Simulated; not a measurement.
# C₂H₅ClSi: one molecule under many settings, part 2 of 2

Gaussian basis; the settings change from run to run. The steps go on from the part before.

## 8. wB97M-V/pcseg-2

This run has charge +1, multiplicity 2, restricted open-shell orbitals.

The input, in.yaml:

```yaml
crystal:
  periodic: [false, false, false]
  atoms:
    - {symbol: Cl, position_ang: [-0.759558, -0.521786, -2.558833]}
    - {symbol: Si, position_ang: [-0.357375, 0.506674, -0.839583]}
    - {symbol: C, position_ang: [0.955293, -0.093779, 0.282859]}
    - {symbol: C, position_ang: [-0.508551, -0.340973, 0.773534]}
    - {symbol: H, position_ang: [-0.655527, 1.939952, -1.006113]}
    - {symbol: H, position_ang: [1.515773, -0.984353, 0.016910]}
    - {symbol: H, position_ang: [1.543564, 0.612941, 0.859895]}
    - {symbol: H, position_ang: [-0.823331, -1.379279, 0.801693]}
    - {symbol: H, position_ang: [-0.821587, 0.214204, 1.652338]}
basis:
  gaussian: {orbitals: pcseg-2}
total_charge: 1
magnetization: {spin_polarized: false, initial_magnetization: 1}
hamiltonian: {xc: {name: wB97M-V}}
output: {forces: true}
```

Launch:

```bash
> dft run in.yaml --threads 2 --pin off --events-out ev --progress --plain --max-ram 4352MiB
```

What it wrote:

```text
Functional definition: wB97M-V
  name "wB97M-V"
  cite "Mardirossian & Head-Gordon, J. Chem. Phys. 144, 214110 (2016) doi:10.1063/1.4952647"
  cite "Becke, J. Chem. Phys. 107, 8554 (1997) doi:10.1063/1.475007"
  cite "Vydrov & Van Voorhis, J. Chem. Phys. 133, 244103 (2010) doi:10.1063/1.3521275"
  # Of w^i u^j: cxij and so on, Table III.
  parameter omega = 0.3/bohr
  parameter cx = 0.15
  parameter cx01 = 1.007
  parameter cx10 = 0.259
  parameter css00 = 0.443
  parameter css04 = -1.437
  parameter css10 = -4.535
  parameter css20 = -3.390
  parameter css43 = 4.278
  parameter cos00 = 1.000
  parameter cos10 = 1.358
  parameter cos20 = 2.924
  parameter cos21 = -8.812
  parameter cos60 = -1.390
  parameter cos61 = 9.142
  parameter b = 6.0
  parameter c = 0.01
  gx(w, u) = 1 - cx + cx01*u + cx10*w
  gss(w, u) = css00 + css04*u^4 + css10*w + css20*w^2 + css43*w^4*u^3
  gos(w, u) = cos00 + cos10*w + (cos20 + cos21*u)*w^2 + (cos60 + cos61*u)*w^6
  exchange = spin_sum(e_x_unif_sr(omega)*gx(b97_w, b97_u_x)) + cx*exact_x_sr(omega) + exact_x_lr(omega)
  correlation = spin_sum(e_c_pw_mod_same_spin*gss(b97_w, b97_u_same))
      + integral(e_c_pw_mod_opposite_spin*gos(b97_w_opposite, b97_u_opposite)) + vv10(b, c)
1108 factors; their error is unknown
264 factors; integrals over basis functions are off by at most 1.4e-5 eV
mean field evaluation 1: about -22538.9067 eV, gradient 5.3e1 eV
mean field evaluation 2: about -22540.4556 eV, gradient 4.5e1 eV
mean field evaluation 4: about -22545.9515 eV, gradient 3.1e0 eV
mean field evaluation 8: about -22545.9879 eV, gradient 7.2e-2 eV
mean field evaluation 16: about -22546.0211 eV, gradient 1.8e-4 eV
mean field -22546.02107876 eV, -828.5509924024 hartree, gradient 3.8e-5 eV, S^2 0.750000; 2 other end points of the search recorded, 0 dependent functions left out
the calculation of the forces begins
reference -22546.02113145 eV, -828.5509943389 hartree; 24, 23 occupied and 174, 175 virtual orbitals, 1108 factors
Total energy: -22546.02113145 eV, -828.5509943389 hartree
Atom 0 at    -0.759558    -0.521786    -2.558833 Å, force     0.361101     0.534556     1.347718 eV/Å
Atom 1 at    -0.357375     0.506674    -0.839583 Å, force    -1.741583     1.547784    -4.416422 eV/Å
Atom 2 at     0.955293    -0.093779     0.282859 Å, force    -0.906195    -1.822255     3.110924 eV/Å
Atom 3 at    -0.508551    -0.340973     0.773534 Å, force     3.049998    -1.150211     1.786768 eV/Å
Atom 4 at    -0.655527     1.939952    -1.006113 Å, force     0.129881    -0.316675     0.227500 eV/Å
Atom 5 at     1.515773    -0.984353     0.016910 Å, force    -0.229634     0.010776    -0.616584 eV/Å
Atom 6 at     1.543564     0.612941     0.859895 Å, force    -0.229739     0.591529    -0.406817 eV/Å
Atom 7 at    -0.823331    -1.379279     0.801693 Å, force    -0.192566     0.016295    -0.630170 eV/Å
Atom 8 at    -0.821587     0.214204     1.652338 Å, force    -0.241263     0.588201    -0.402917 eV/Å
Dipole moment:     0.252297     0.195291     0.851487 e Å
```

Wall time 25 s (2 threads of Arm Neoverse V1, shared host); peak memory 0.75 GiB.

Largest force 4.993 eV/Å.

## 9. revPBE0/6-31++G**

Options: charge +1, multiplicity 2, restricted open-shell orbitals, D3(BJ) with three-body dispersion, the search for lower states set to full.

Edit in.yaml of step 8 so:

```diff
@@ -13,6 +13,7 @@
 basis:
-  gaussian: {orbitals: pcseg-2}
+  gaussian: {orbitals: "6-31++G**"}
 total_charge: 1
 magnetization: {spin_polarized: false, initial_magnetization: 1}
-hamiltonian: {xc: {name: wB97M-V}}
+hamiltonian: {xc: {name: revPBE0}, dispersion: d3bjatm}
+scf: {lower_state_search: full}
 output: {forces: true}
```

The command is unchanged.

What it wrote:

```text
Functional definition: revPBE0
  name "revPBE0"
  cite "Zhang & Yang, Phys. Rev. Lett. 80, 890 (1998) doi:10.1103/PhysRevLett.80.890"
  cite "Adamo & Barone, J. Chem. Phys. 110, 6158 (1999) doi:10.1063/1.478522"
  cite "Perdew, Burke & Ernzerhof, Phys. Rev. Lett. 77, 3865 (1996) doi:10.1103/PhysRevLett.77.3865"
  parameter a = 0.25
  parameter kappa = 1.245
  parameter beta = 0.06672455060314922
  exchange = (1 - a)*pbe_x(kappa = kappa, mu = beta*pi^2/3) + a*exact_x
  correlation = pbe_c(beta = beta)
1009 factors; integrals over basis functions are off by at most 1.6e-3 eV
mean field evaluation 1: about -22520.9197 eV, gradient 8.3e1 eV
mean field evaluation 2: about -22521.1415 eV, gradient 8.3e1 eV
mean field evaluation 4: about -22541.2369 eV, gradient 1.4e1 eV
mean field evaluation 8: about -22541.8669 eV, gradient 6.2e-1 eV
mean field evaluation 16: about -22541.8912 eV, gradient 1.7e-3 eV
mean field evaluation 32: about -22526.5647 eV, gradient 5.1e1 eV
mean field evaluation 64: about -22541.1713 eV, gradient 1.0e1 eV
mean field evaluation 96: about -22541.8912 eV, gradient 7.3e-3 eV
mean field evaluation 128: about -22537.8155 eV, gradient 3.7e1 eV
mean field evaluation 160: about -22541.8912 eV, gradient 4.4e-2 eV
mean field -22541.89124449 eV, -828.3992237923 hartree, gradient 1.1e-5 eV, S^2 0.750000; 9 other end points of the search recorded, 0 dependent functions left out
the calculation of the forces begins
reference -22541.89132541 eV, -828.3992267659 hartree; 24, 23 occupied and 90, 91 virtual orbitals, 1009 factors
Total energy: -22542.32817546 eV, -828.4152807094 hartree
Atom 0 at    -0.759558    -0.521786    -2.558833 Å, force     0.276959     0.324916     0.990798 eV/Å
Atom 1 at    -0.357375     0.506674    -0.839583 Å, force    -1.703996     1.703871    -4.225443 eV/Å
Atom 2 at     0.955293    -0.093779     0.282859 Å, force    -0.842412    -1.822287     3.056848 eV/Å
Atom 3 at    -0.508551    -0.340973     0.773534 Å, force     2.970179    -1.174432     1.780808 eV/Å
Atom 4 at    -0.655527     1.939952    -1.006113 Å, force     0.071700    -0.089036     0.168757 eV/Å
Atom 5 at     1.515773    -0.984353     0.016910 Å, force    -0.106751    -0.154081    -0.640834 eV/Å
Atom 6 at     1.543564     0.612941     0.859895 Å, force    -0.100023     0.713887    -0.304647 eV/Å
Atom 7 at    -0.823331    -1.379279     0.801693 Å, force    -0.250555    -0.179094    -0.593748 eV/Å
Atom 8 at    -0.821587     0.214204     1.652338 Å, force    -0.315102     0.676256    -0.232540 eV/Å
Dipole moment:     0.250520     0.190952     0.843988 e Å
```

Run time: 18 s. Hardware: 2 threads of Arm Neoverse V1, shared host.

Largest force 4.864 eV/Å.

## 10. HSE06/def2-SVPD

Options: D4 dispersion.

Edit in.yaml of step 9 so:

```diff
@@ -13,7 +13,4 @@
 basis:
-  gaussian: {orbitals: "6-31++G**"}
-total_charge: 1
-magnetization: {spin_polarized: false, initial_magnetization: 1}
-hamiltonian: {xc: {name: revPBE0}, dispersion: d3bjatm}
-scf: {lower_state_search: full}
+  gaussian: {orbitals: def2-SVPD}
+hamiltonian: {xc: {name: HSE06}, dispersion: d4}
 output: {forces: true}
```

Same command.

What it wrote:

```text
Functional definition: HSE06
  name "HSE06"
  cite "Heyd, Scuseria & Ernzerhof, J. Chem. Phys. 118, 8207 (2003) doi:10.1063/1.1564060"
  cite "Krukau, Vydrov, Izmaylov & Scuseria, J. Chem. Phys. 125, 224106 (2006) doi:10.1063/1.2404663"
  cite "Heyd & Scuseria, J. Chem. Phys. 120, 7274 (2004) doi:10.1063/1.1668634"
  cite "Ernzerhof & Perdew, J. Chem. Phys. 109, 3313 (1998) doi:10.1063/1.476928"
  cite "Perdew, Burke & Ernzerhof, Phys. Rev. Lett. 77, 3865 (1996) doi:10.1103/PhysRevLett.77.3865"
  parent pbe
  parameter a = 0.25
  parameter omega = 0.11/bohr
  # The whole range is PBE's own exchange, as in plane waves. The composition of these papers is wPBEh.
  exchange = pbe_x - a*pbe_x_sr(omega) + a*exact_x_sr(omega)
  correlation = pbe_c
1274 factors; integrals over basis functions are off by at most 1.0e-3 eV
153 factors; integrals over basis functions are off by at most 8.4e-7 eV
mean field evaluation 1: about -22530.4848 eV, gradient 5.3e1 eV
mean field evaluation 2: about -22516.5179 eV, gradient 8.5e1 eV
mean field evaluation 4: about -22537.8422 eV, gradient 3.1e0 eV
mean field evaluation 8: about -22537.8881 eV, gradient 1.6e-1 eV
mean field evaluation 16: about -22537.8881 eV, gradient 4.1e-5 eV
mean field -22537.88813992 eV, -828.2521124126 hartree, gradient 4.1e-5 eV, S^2 0.000000; 0 other end points of the search recorded, 0 dependent functions left out
the calculation of the forces begins
reference -22537.88818691 eV, -828.2521141397 hartree; 24, 24 occupied and 107, 107 virtual orbitals, 1274 factors
Total energy: -22538.04081638 eV, -828.2577231694 hartree
Atom 0 at    -0.759558    -0.521786    -2.558833 Å, force    -0.089660    -0.262201    -0.399585 eV/Å
Atom 1 at    -0.357375     0.506674    -0.839583 Å, force    -0.059592     0.416609     0.032151 eV/Å
Atom 2 at     0.955293    -0.093779     0.282859 Å, force    -0.200543    -0.069601     0.100354 eV/Å
Atom 3 at    -0.508551    -0.340973     0.773534 Å, force     0.230699     0.004610    -0.043442 eV/Å
Atom 4 at    -0.655527     1.939952    -1.006113 Å, force    -0.018682     0.085305    -0.012963 eV/Å
Atom 5 at     1.515773    -0.984353     0.016910 Å, force     0.167542    -0.238167    -0.077043 eV/Å
Atom 6 at     1.543564     0.612941     0.859895 Å, force     0.167508     0.196023     0.149663 eV/Å
Atom 7 at    -0.823331    -1.379279     0.801693 Å, force    -0.100733    -0.283732     0.012755 eV/Å
Atom 8 at    -0.821587     0.214204     1.652338 Å, force    -0.096540     0.151153     0.238110 eV/Å
Dipole moment:     0.069042     0.111447     0.262304 e Å
```

Wall time 3.7 s (2 threads of Arm Neoverse V1, shared host).

Largest force 0.486 eV/Å, dipole 1.41 D.

## 11. All runs side by side

```
               level  charge  multiplicity               geometry  functions  energy (eV)     time
  PBE-QIDH/def2-SVPD       0             1                relaxed        131   -22532.399     29 s
rPW86-PBE/def2-mTZVP       0             3                relaxed         97   -22575.179  1.8 min
   rPW86-PBE/cc-pVTZ       0             1                 shaken        198   -22581.187      8 s
         B97/cc-pVTZ       0             1                 shaken        198   -22548.823    8.5 s
  wPBEh/x2c-TZVPPall       1             2                 shaken        216   -22595.400     12 s
    BHLYP/cc-pVTZ-DK       0             1  relaxed, point charge        198   -22612.228     18 s
     wB97M-V/pcseg-2       1             2                relaxed        198   -22546.021     25 s
   revPBE0/6-31++G**       1             2                relaxed        114   -22542.328     18 s
     HSE06/def2-SVPD       0             1                relaxed        131   -22538.041    3.7 s
```

## 12. What came out

This closing draws on all 2 parts.

| quantity | value |
| --- | --- |
| runs | 9 |
| quickest | HSE06/def2-SVPD, 3.7 s |
| slowest | rPW86-PBE/def2-mTZVP, 1.8 min |
| spread of total energies, same state and geometry | 5.6 eV |
| dipole, same state and geometry | 1.39 to 1.41 D |

What this shows: Run time spans a factor of 29, from HSE06/def2-SVPD to rPW86-PBE/def2-mTZVP. The jobs differ in tasks and options as well as level. At the PBE0-D4/def2-TZVP geometry and in the same state, runs without warnings or point charges leave forces up to 0.49 eV/Å (HSE06/def2-SVPD), against 34.6 eV/Å where the atoms were moved.
